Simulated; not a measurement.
# C6H6O3: single points with varied inputs

Aim: run C6H6O3 under a spread of inputs, and see what each costs and gives.

Method: the settings change from run to run; program: unnamed code, Gaussian basis.

### 1 The relaxed structure

The geometry comes from an earlier relaxation with PBE0-D4 in a triple-zeta def2 set; it is a stationary point, not always the lowest conformer.

SMILES `Oc1ccc(O)c(O)c1`, 15 atoms, charge 0, spin multiplicity 1.

Atoms are counted from 1 here; the program's logs count them from 0.

Bond lengths: O1–C2 1.360 Å, O1–H10 0.961 Å, C2–C3 1.386 Å, C2–C9 1.390 Å, C3–C4 1.391 Å, C3–H11 1.085 Å, C4–C5 1.378 Å, C4–H12 1.086 Å, C5–O6 1.370 Å, C5–C7 1.398 Å, O6–H13 0.960 Å, C7–O8 1.350 Å, C7–C9 1.381 Å, O8–H14 0.965 Å, C9–H15 1.082 Å. Angles: C2–O1–H10 109.0°, O1–C2–C3 122.6°, O1–C2–C9 117.0°, C3–C2–C9 120.3°, C2–C3–C4 119.5°, C2–C3–H11 120.5°, C4–C3–H11 119.9°, C3–C4–C5 120.5°, C3–C4–H12 119.7°, C5–C4–H12 119.8°, C4–C5–O6 124.9°, C4–C5–C7 119.8°, O6–C5–C7 115.3°, C5–O6–H13 109.8°, C5–C7–O8 120.1°, C5–C7–C9 120.1°, O8–C7–C9 119.8°, C7–O8–H14 107.7° and more.

### 2 SVWN5/6-31G*

Set apart from the defaults: multiplicity 3, atoms shaken by 0.15 Å, a point charge of 0.50 e beside it.

in.yaml reads:

```yaml
crystal:
  periodic: [false, false, false]
  atoms:
    - {symbol: O, position_ang: [2.027826, 1.015432, 1.959288]}
    - {symbol: C, position_ang: [0.984502, 0.707755, 0.801086]}
    - {symbol: C, position_ang: [1.258120, 0.356771, -0.133301]}
    - {symbol: C, position_ang: [0.545127, -0.318402, -1.286781]}
    - {symbol: C, position_ang: [-0.605922, -0.679817, -0.524393]}
    - {symbol: O, position_ang: [-1.695321, -1.469754, -1.582333]}
    - {symbol: C, position_ang: [-0.838319, -0.302647, 0.256667]}
    - {symbol: O, position_ang: [-2.182160, -0.667313, 0.943300]}
    - {symbol: C, position_ang: [-0.107145, 0.445932, 1.325629]}
    - {symbol: H, position_ang: [2.677200, 1.579644, 1.570282]}
    - {symbol: H, position_ang: [2.663372, 0.805570, -0.635416]}
    - {symbol: H, position_ang: [0.646090, -0.799397, -2.199240]}
    - {symbol: H, position_ang: [-1.330183, -1.345482, -2.515533]}
    - {symbol: H, position_ang: [-2.713511, -0.931124, 0.196717]}
    - {symbol: H, position_ang: [-0.732192, 0.702144, 2.277639]}
basis:
  gaussian: {orbitals: "6-31G*", point_charges: [{charge: 0.50, position_ang: [5.600, -0.889, -0.495]}]}
magnetization: {spin_polarized: true, initial_magnetization: 2}
hamiltonian: {xc: {name: SVWN5}}
output: {forces: true}
```

Command:

```
$ dft run in.yaml --threads 2 --pin off --events-out ev --progress --plain --max-ram 32768MiB --backend cpu
```

The program printed:

```text
Functional definition: SVWN5
  name "SVWN5"
  cite "Dirac, Proc. Camb. Phil. Soc. 26, 376 (1930) doi:10.1017/S0305004100016108"
  cite "Slater, Phys. Rev. 81, 385 (1951) doi:10.1103/PhysRev.81.385"
  cite "Vosko, Wilk & Nusair, Can. J. Phys. 58, 1200 (1980) doi:10.1139/p80-159"
  exchange = slater_x
  correlation = vwn5_c
1647 factors; their error is unknown
mean field evaluation 1: about -12300.4947 eV, gradient 7.7e1 eV
mean field evaluation 2: about -12161.3821 eV, gradient 1.8e2 eV
mean field evaluation 4: about -12303.4973 eV, gradient 6.7e1 eV
mean field evaluation 8: about -12328.9799 eV, gradient 6.0e0 eV
mean field evaluation 16: about -12329.0242 eV, gradient 6.4e-2 eV
mean field evaluation 32: about -12324.2156 eV, gradient 2.3e1 eV
mean field evaluation 64: about -12328.8708 eV, gradient 1.4e0 eV
mean field -12329.02418888 eV, -453.0832820285 hartree, gradient 6.2e-5 eV, S^2 2.004300; 4 other end points of the search recorded, 0 dependent functions left out
the calculation of the forces begins
reference -12329.02421546 eV, -453.0832830053 hartree; 34, 32 occupied and 113, 115 virtual orbitals, 1647 factors
Total energy: -12329.02421546 eV, -453.0832830053 hartree
Atom 0 at     2.027826     1.015432     1.959288 Å, force    -3.204209    -1.092681    -1.238224 eV/Å
Atom 1 at     0.984502     0.707755     0.801086 Å, force     1.489674    16.150200    37.654246 eV/Å
Atom 2 at     1.258120     0.356771    -0.133301 Å, force    18.248496   -12.007992   -43.779410 eV/Å
Atom 3 at     0.545127    -0.318402    -1.286781 Å, force    -0.370794     1.323438     4.129217 eV/Å
Atom 4 at    -0.605922    -0.679817    -0.524393 Å, force    22.467427   -41.065349   -89.527277 eV/Å
Atom 5 at    -1.695321    -1.469754    -1.582333 Å, force     1.966849     1.196902     1.803251 eV/Å
Atom 6 at    -0.838319    -0.302647     0.256667 Å, force   -31.093728    37.607835    89.154554 eV/Å
Atom 7 at    -2.182160    -0.667313     0.943300 Å, force     3.069261     1.682576     0.179289 eV/Å
Atom 8 at    -0.107145     0.445932     1.325629 Å, force   -12.718101    -2.253705     5.218871 eV/Å
Atom 9 at     2.677200     1.579644     1.570282 Å, force     1.377915     1.230862    -1.076491 eV/Å
Atom 10 at     2.663372     0.805570    -0.635416 Å, force    -3.172640    -1.326836     1.335967 eV/Å
Atom 11 at     0.646090    -0.799397    -2.199240 Å, force     1.579463    -0.567952    -1.970617 eV/Å
Atom 12 at    -1.330183    -1.345482    -2.515533 Å, force    -0.151340     0.161038     1.268330 eV/Å
Atom 13 at    -2.713511    -0.931124     0.196717 Å, force    -0.961249    -0.725295    -1.530966 eV/Å
Atom 14 at    -0.732192     0.702144     2.277639 Å, force     1.495871    -0.299113    -1.644449 eV/Å
Dipole moment:    -0.043124     0.206224    -0.596411 e Å
```

Run time: 6 s. Hardware: 2 threads of AMD EPYC 7R13, shared host.

Largest force 101.635 eV/Å, dipole 3.04 D, ⟨S²⟩ 2.004.

### 3 PBEsol/6-31G*

Set apart from the defaults: D3(BJ) with three-body dispersion, relativity set to scalar, the search for lower states set to light.

in.yaml reads:

```yaml
crystal:
  periodic: [false, false, false]
  atoms:
    - {symbol: O, position_ang: [1.831611, 1.411118, 1.766187]}
    - {symbol: C, position_ang: [1.022927, 0.752867, 0.893326]}
    - {symbol: C, position_ang: [1.420493, 0.427501, -0.394225]}
    - {symbol: C, position_ang: [0.539938, -0.247248, -1.233756]}
    - {symbol: C, position_ang: [-0.719099, -0.591945, -0.793632]}
    - {symbol: O, position_ang: [-1.657223, -1.255170, -1.540830]}
    - {symbol: C, position_ang: [-1.114671, -0.261430, 0.505551]}
    - {symbol: O, position_ang: [-2.346991, -0.595534, 0.944798]}
    - {symbol: C, position_ang: [-0.245560, 0.408409, 1.344238]}
    - {symbol: H, position_ang: [2.672844, 1.590922, 1.338626]}
    - {symbol: H, position_ang: [2.410017, 0.694789, -0.749537]}
    - {symbol: H, position_ang: [0.847887, -0.503661, -2.242998]}
    - {symbol: H, position_ang: [-1.305126, -1.441816, -2.413813]}
    - {symbol: H, position_ang: [-2.801438, -1.051485, 0.226423]}
    - {symbol: H, position_ang: [-0.555609, 0.662672, 2.349639]}
basis:
  gaussian: {orbitals: "6-31G*"}
hamiltonian: {xc: {name: PBEsol}, dispersion: d3bjatm, pseudopotentials: {relativity: scalar}}
scf: {lower_state_search: light}
output: {forces: true}
```

Launched as before.

The program printed:

```text
Functional definition: PBEsol
  name "PBEsol"
  cite "Perdew et al., Phys. Rev. Lett. 100, 136406 (2008) doi:10.1103/PhysRevLett.100.136406"
  cite "Perdew, Burke & Ernzerhof, Phys. Rev. Lett. 77, 3865 (1996) doi:10.1103/PhysRevLett.77.3865"
  parent pbesol
  exchange = pbesol_x
  correlation = pbesol_c
1647 factors; their error is unknown
mean field evaluation 1: about -12393.6625 eV, gradient 7.5e1 eV
mean field evaluation 2: about -12384.9730 eV, gradient 1.0e2 eV
mean field evaluation 4: about -12405.3267 eV, gradient 7.5e0 eV
mean field evaluation 8: about -12405.4668 eV, gradient 3.2e-1 eV
mean field evaluation 16: about -12405.3338 eV, gradient 3.2e-3 eV
mean field -12405.33382962 eV, -455.8876096012 hartree, gradient 5.7e-5 eV, S^2 0.000000; 0 other end points of the search recorded, 0 dependent functions left out
the calculation of the forces begins
reference -12405.33385736 eV, -455.8876106205 hartree; 33, 33 occupied and 114, 114 virtual orbitals, 1647 factors
Total energy: -12405.49119219 eV, -455.8933925690 hartree
Relativity: scalar
Atom 0 at     1.831611     1.411118     1.766187 Å, force    -0.629002     0.030001     0.754880 eV/Å
Atom 1 at     1.022927     0.752867     0.893326 Å, force     0.245690     0.168178     0.181625 eV/Å
Atom 2 at     1.420493     0.427501    -0.394225 Å, force     0.125573    -0.011399    -0.165237 eV/Å
Atom 3 at     0.539938    -0.247248    -1.233756 Å, force     0.165287     0.021879    -0.119604 eV/Å
Atom 4 at    -0.719099    -0.591945    -0.793632 Å, force    -0.116905    -0.176808    -0.342309 eV/Å
Atom 5 at    -1.657223    -1.255170    -1.540830 Å, force    -0.727896    -0.001491     0.778665 eV/Å
Atom 6 at    -1.114671    -0.261430     0.505551 Å, force    -0.268411    -0.070716     0.100405 eV/Å
Atom 7 at    -2.346991    -0.595534     0.944798 Å, force    -0.010353     0.329826     0.884133 eV/Å
Atom 8 at    -0.245560     0.408409     1.344238 Å, force    -0.045356     0.045832     0.169840 eV/Å
Atom 9 at     2.672844     1.590922     1.338626 Å, force     0.780554     0.137273    -0.475000 eV/Å
Atom 10 at     2.410017     0.694789    -0.749537 Å, force     0.441496     0.118514    -0.160889 eV/Å
Atom 11 at     0.847887    -0.503661    -2.242998 Å, force     0.136155    -0.114051    -0.447483 eV/Å
Atom 12 at    -1.305126    -1.441816    -2.413813 Å, force     0.386232    -0.151046    -0.815278 eV/Å
Atom 13 at    -2.801438    -1.051485     0.226423 Å, force    -0.347924    -0.432107    -0.769652 eV/Å
Atom 14 at    -0.555609     0.662672     2.349639 Å, force    -0.135141     0.106116     0.425904 eV/Å
Dipole moment:     0.279931    -0.136943    -0.663321 e Å
```

Run time: 3.2 s. Hardware: 2 threads of AMD EPYC 7R13, shared host.

Largest force 1.066 eV/Å, dipole 3.52 D.

### 4 B3LYP/def2-SVP

This run has multiplicity 3, restricted open-shell orbitals, D3(BJ) with three-body dispersion, high accuracy, the search for lower states set to full.

in.yaml: that of step 3 with these lines changed.

```diff
@@ -19,5 +19,6 @@
 basis:
-  gaussian: {orbitals: "6-31G*"}
-hamiltonian: {xc: {name: PBEsol}, dispersion: d3bjatm, pseudopotentials: {relativity: scalar}}
-scf: {lower_state_search: light}
-output: {forces: true}
+  gaussian: {orbitals: def2-SVP}
+magnetization: {spin_polarized: false, initial_magnetization: 2}
+hamiltonian: {xc: {name: B3LYP}, dispersion: d3bjatm}
+accuracy: high
+scf: {lower_state_search: full}
```

Launched as before.

The program printed:

```text
Functional definition: B3LYP
  name "B3LYP"
  cite "Stephens, Devlin, Chabalowski & Frisch, J. Phys. Chem. 98, 11623 (1994) doi:10.1021/j100096a001"
  cite "Becke, Phys. Rev. A 38, 3098 (1988) doi:10.1103/PhysRevA.38.3098"
  cite "Lee, Yang & Parr, Phys. Rev. B 37, 785 (1988) doi:10.1103/PhysRevB.37.785"
  cite "Vosko, Wilk & Nusair, Can. J. Phys. 58, 1200 (1980) doi:10.1139/p80-159"
  parameter a0 = 0.2
  parameter ax = 0.72
  parameter ac = 0.81
  exchange = (1 - a0 - ax)*slater_x + ax*b88_x + a0*exact_x
  correlation = (1 - ac)*vwn_rpa_c + ac*lyp_c
3799 factors; integrals over basis functions are off by at most 2.1e-8 eV
mean field evaluation 1: about -12435.8862 eV, gradient 7.0e1 eV
mean field evaluation 2: about -12436.3143 eV, gradient 6.9e1 eV
mean field evaluation 4: about -12442.4654 eV, gradient 4.1e1 eV
mean field evaluation 8: about -12447.3046 eV, gradient 1.2e0 eV
mean field evaluation 16: about -12447.3299 eV, gradient 1.8e-1 eV
mean field evaluation 32: about -12447.2330 eV, gradient 9.9e-1 eV
mean field evaluation 64: about -12435.2038 eV, gradient 6.6e1 eV
mean field evaluation 96: about -12447.3149 eV, gradient 3.8e-1 eV
mean field evaluation 128: about -11990.1254 eV, gradient 3.2e2 eV
mean field evaluation 160: about -12040.1914 eV, gradient 3.1e2 eV
mean field evaluation 192: about -12447.3199 eV, gradient 3.9e-1 eV
mean field evaluation 224: about -11609.2644 eV, gradient 4.6e2 eV
mean field evaluation 256: about -12447.3283 eV, gradient 6.8e-1 eV
mean field evaluation 288: about -12447.3343 eV, gradient 4.4e-7 eV
mean field -12447.33430667 eV, -457.4310986639 hartree, gradient 1.4e-8 eV, S^2 2.000000; 12 other end points of the search recorded, 0 dependent functions left out
reference -12447.33435444 eV, -457.4311004194 hartree; 34, 32 occupied and 122, 124 virtual orbitals, 3799 factors
Total energy: -12448.02414820 eV, -457.4564498725 hartree
```

Wall time 89 s (2 threads of AMD EPYC 7R13, shared host); peak memory 1.2 GiB.

### 5 wB97/6-31G*

in.yaml: that of step 4 with these lines changed.

```diff
@@ -19,6 +19,3 @@
 basis:
-  gaussian: {orbitals: def2-SVP}
-magnetization: {spin_polarized: false, initial_magnetization: 2}
-hamiltonian: {xc: {name: B3LYP}, dispersion: d3bjatm}
-accuracy: high
-scf: {lower_state_search: full}
+  gaussian: {orbitals: "6-31G*"}
+hamiltonian: {xc: {name: wB97}}
```

Same command.

The program printed:

```text
Functional definition: wB97
  name "wB97"
  cite "Chai & Head-Gordon, J. Chem. Phys. 128, 084106 (2008) doi:10.1063/1.2834918"
  cite "Becke, J. Chem. Phys. 107, 8554 (1997) doi:10.1063/1.475007"
  parameter omega = 0.4/bohr
  parameter cx1 = 1.13116
  parameter cx2 = -2.74915
  parameter cx3 = 12.0900
  parameter cx4 = -5.71642
  parameter css1 = -2.55352
  parameter css2 = 11.8926
  parameter css3 = -26.9452
  parameter css4 = 17.0927
  parameter cos1 = 3.99051
  parameter cos2 = -17.0066
  parameter cos3 = 1.07292
  parameter cos4 = 8.88211
  # The coefficients of nought are those of the uniform gas.
  exchange = spin_sum(e_x_unif_sr(omega)*poly(b97_u_x, 1, cx1, cx2, cx3, cx4)) + exact_x_lr(omega)
  correlation = spin_sum(e_c_pw_same_spin*poly(b97_u_same, 1, css1, css2, css3, css4))
      + integral(e_c_pw_opposite_spin*poly(b97_u_opposite, 1, cos1, cos2, cos3, cos4))
1647 factors; their error is unknown
522 factors; integrals over basis functions are off by at most 1.2e-5 eV
mean field evaluation 1: about -12452.5091 eV, gradient 5.3e1 eV
mean field evaluation 2: about -12454.8689 eV, gradient 4.4e1 eV
mean field evaluation 4: about -12457.9092 eV, gradient 2.0e0 eV
mean field evaluation 8: about -12457.9272 eV, gradient 1.4e-1 eV
mean field evaluation 16: about -12457.7846 eV, gradient 6.3e-4 eV
mean field -12457.78459251 eV, -457.8151395849 hartree, gradient 5.9e-5 eV, S^2 0.000000; 0 other end points of the search recorded, 0 dependent functions left out
reference -12457.78458549 eV, -457.8151393272 hartree; 33, 33 occupied and 114, 114 virtual orbitals, 1647 factors
Total energy: -12457.78458549 eV, -457.8151393272 hartree
```

Run time: 7 s. Hardware: 2 threads of AMD EPYC 7R13, shared host.

### 6 BLYP/def2-TZVP

This run has unrestricted orbitals, a grid of angular degree 47.

in.yaml: that of step 5 with these lines changed.

```diff
@@ -19,3 +19,5 @@
 basis:
-  gaussian: {orbitals: "6-31G*"}
-hamiltonian: {xc: {name: wB97}}
+  gaussian: {orbitals: def2-TZVP, final_grid: {core_spheres: 20, valence_spheres: 16, degree: 47}}
+magnetization: {spin_polarized: true, initial_magnetization: 0}
+hamiltonian: {xc: {name: BLYP}}
+output: {forces: true}
```

Command:

```
$ dft run in.yaml --threads 2 --pin off --events-out ev --progress --plain --max-ram 32768MiB --backend cuda --devices 0, --max-vram 18GiB
```

The program printed:

```text
Functional definition: BLYP
  name "BLYP"
  cite "Becke, Phys. Rev. A 38, 3098 (1988) doi:10.1103/PhysRevA.38.3098"
  cite "Lee, Yang & Parr, Phys. Rev. B 37, 785 (1988) doi:10.1103/PhysRevB.37.785"
  parameter beta = 0.0042
  parameter a = 0.04918
  parameter b = 0.132
  parameter c = 0.2533
  parameter d = 0.349
  exchange = b88_x(beta = beta)
  correlation = lyp_c(a = a, b = b, c = c, d = d)
1797 factors; their error is unknown
mean field evaluation 1: about -12441.8973 eV, gradient 7.0e1 eV
mean field evaluation 2: about -12411.1428 eV, gradient 1.1e2 eV
mean field evaluation 4: about -12461.3456 eV, gradient 1.2e1 eV
mean field evaluation 8: about -12462.0942 eV, gradient 3.5e-1 eV
mean field evaluation 16: about -12462.0370 eV, gradient 3.9e-3 eV
mean field -12462.03693746 eV, -457.9714103796 hartree, gradient 7.0e-5 eV, S^2 0.000000; 0 other end points of the search recorded, 0 dependent functions left out
the calculation of the forces begins
reference -12462.03731720 eV, -457.9714243349 hartree; 33, 33 occupied and 282, 282 virtual orbitals, 1797 factors
Total energy: -12462.03731720 eV, -457.9714243349 hartree
Atom 0 at     1.831611     1.411118     1.766187 Å, force     0.071678     0.363106     0.883665 eV/Å
Atom 1 at     1.022927     0.752867     0.893326 Å, force    -0.170590    -0.118496    -0.129675 eV/Å
Atom 2 at     1.420493     0.427501    -0.394225 Å, force     0.408686     0.077781    -0.233313 eV/Å
Atom 3 at     0.539938    -0.247248    -1.233756 Å, force     0.215657    -0.079272    -0.441328 eV/Å
Atom 4 at    -0.719099    -0.591945    -0.793632 Å, force     0.214225     0.123732     0.097346 eV/Å
Atom 5 at    -1.657223    -1.255170    -1.540830 Å, force    -0.835752    -0.348757    -0.024687 eV/Å
Atom 6 at    -1.114671    -0.261430     0.505551 Å, force     0.254424     0.089423    -0.037358 eV/Å
Atom 7 at    -2.346991    -0.595534     0.944798 Å, force    -0.642899     0.024615     0.755827 eV/Å
Atom 8 at    -0.245560     0.408409     1.344238 Å, force    -0.105942     0.118694     0.427605 eV/Å
Atom 9 at     2.672844     1.590922     1.338626 Å, force     0.583343     0.148628    -0.233234 eV/Å
Atom 10 at     2.410017     0.694789    -0.749537 Å, force     0.177660     0.048320    -0.063299 eV/Å
Atom 11 at     0.847887    -0.503661    -2.242998 Å, force     0.056641    -0.046150    -0.182416 eV/Å
Atom 12 at    -1.305126    -1.441816    -2.413813 Å, force     0.179559    -0.150957    -0.592747 eV/Å
Atom 13 at    -2.801438    -1.051485     0.226423 Å, force    -0.352484    -0.295379    -0.402998 eV/Å
Atom 14 at    -0.555609     0.662672     2.349639 Å, force    -0.054203     0.044713     0.176613 eV/Å
Dipole moment:     0.280894    -0.128920    -0.643089 e Å
```

Run time: 6 s. Hardware: 1 × H100 (card shared with other runs) with 2 threads of AMD EPYC 7R13, shared host; peak host memory 0.98 GiB.

Largest force 0.993 eV/Å, dipole 3.43 D, ⟨S²⟩ 0.000.

### 7 PBE0-DH/aug-pcseg-2

Options: coordinates scaled by 0.96, a point charge of -1.00 e beside it, relativity set to none.

in.yaml reads:

```yaml
crystal:
  periodic: [false, false, false]
  atoms:
    - {symbol: O, position_ang: [1.758346, 1.354673, 1.695540]}
    - {symbol: C, position_ang: [0.982010, 0.722752, 0.857593]}
    - {symbol: C, position_ang: [1.363673, 0.410401, -0.378456]}
    - {symbol: C, position_ang: [0.518341, -0.237358, -1.184406]}
    - {symbol: C, position_ang: [-0.690335, -0.568267, -0.761887]}
    - {symbol: O, position_ang: [-1.590934, -1.204963, -1.479196]}
    - {symbol: C, position_ang: [-1.070085, -0.250973, 0.485329]}
    - {symbol: O, position_ang: [-2.253111, -0.571712, 0.907006]}
    - {symbol: C, position_ang: [-0.235737, 0.392072, 1.290469]}
    - {symbol: H, position_ang: [2.565930, 1.527285, 1.285081]}
    - {symbol: H, position_ang: [2.313616, 0.666997, -0.719555]}
    - {symbol: H, position_ang: [0.813971, -0.483514, -2.153278]}
    - {symbol: H, position_ang: [-1.252921, -1.384144, -2.317260]}
    - {symbol: H, position_ang: [-2.689380, -1.009425, 0.217366]}
    - {symbol: H, position_ang: [-0.533385, 0.636165, 2.255654]}
basis:
  gaussian: {orbitals: aug-pcseg-2, point_charges: [{charge: -1.00, position_ang: [6.787, 0.171, -0.713]}]}
hamiltonian: {xc: {name: PBE0-DH}, pseudopotentials: {relativity: none}}
```

The command is unchanged.

The program printed:

```text
Functional definition: PBE0-DH
  name "PBE0-DH"
  cite "Brémond & Adamo, J. Chem. Phys. 135, 024106 (2011) doi:10.1063/1.3604569"
  cite "Perdew, Burke & Ernzerhof, Phys. Rev. Lett. 77, 3865 (1996) doi:10.1103/PhysRevLett.77.3865"
  parameter a = 1/2
  parameter c = 1/8
  exchange = (1 - a)*pbe_x + a*exact_x
  correlation = (1 - c)*pbe_c + c*(mp2_os + mp2_ss)
3395 factors; integrals over basis functions are off by at most 7.3e-4 eV
mean field evaluation 1: about -12433.6180 eV, gradient 7.2e1 eV
mean field evaluation 2: about -12433.8198 eV, gradient 7.2e1 eV
mean field evaluation 4: about -12444.0305 eV, gradient 4.1e0 eV
mean field evaluation 8: about -12444.0777 eV, gradient 1.1e-1 eV
mean field evaluation 16: about -12444.0777 eV, gradient 1.7e-4 eV
mean field -12444.07770483 eV, -457.3114207538 hartree, gradient 4.7e-6 eV, S^2 0.000000; 0 other end points of the search recorded, 4 dependent functions left out
9 core orbitals not correlated: weight in the atoms' cores, before any rotation towards them, 1.000 or more for the frozen orbitals, at most 0.000 for the correlated occupied ones
reference -12444.07774422 eV, -457.3114222013 hartree; 24, 24 occupied and 515, 515 virtual orbitals, 3395 factors
second order -53.77295457 eV of doubles, -0.00000000 eV of singles
Total energy: -12450.79936354 eV, -457.5584371553 hartree
```

It took 9.5 s on 1 × H100 (card shared with other runs) with 2 threads of AMD EPYC 7R13, shared host; peak host memory 4.5 GiB.

(Continued in part 2 of 2.)
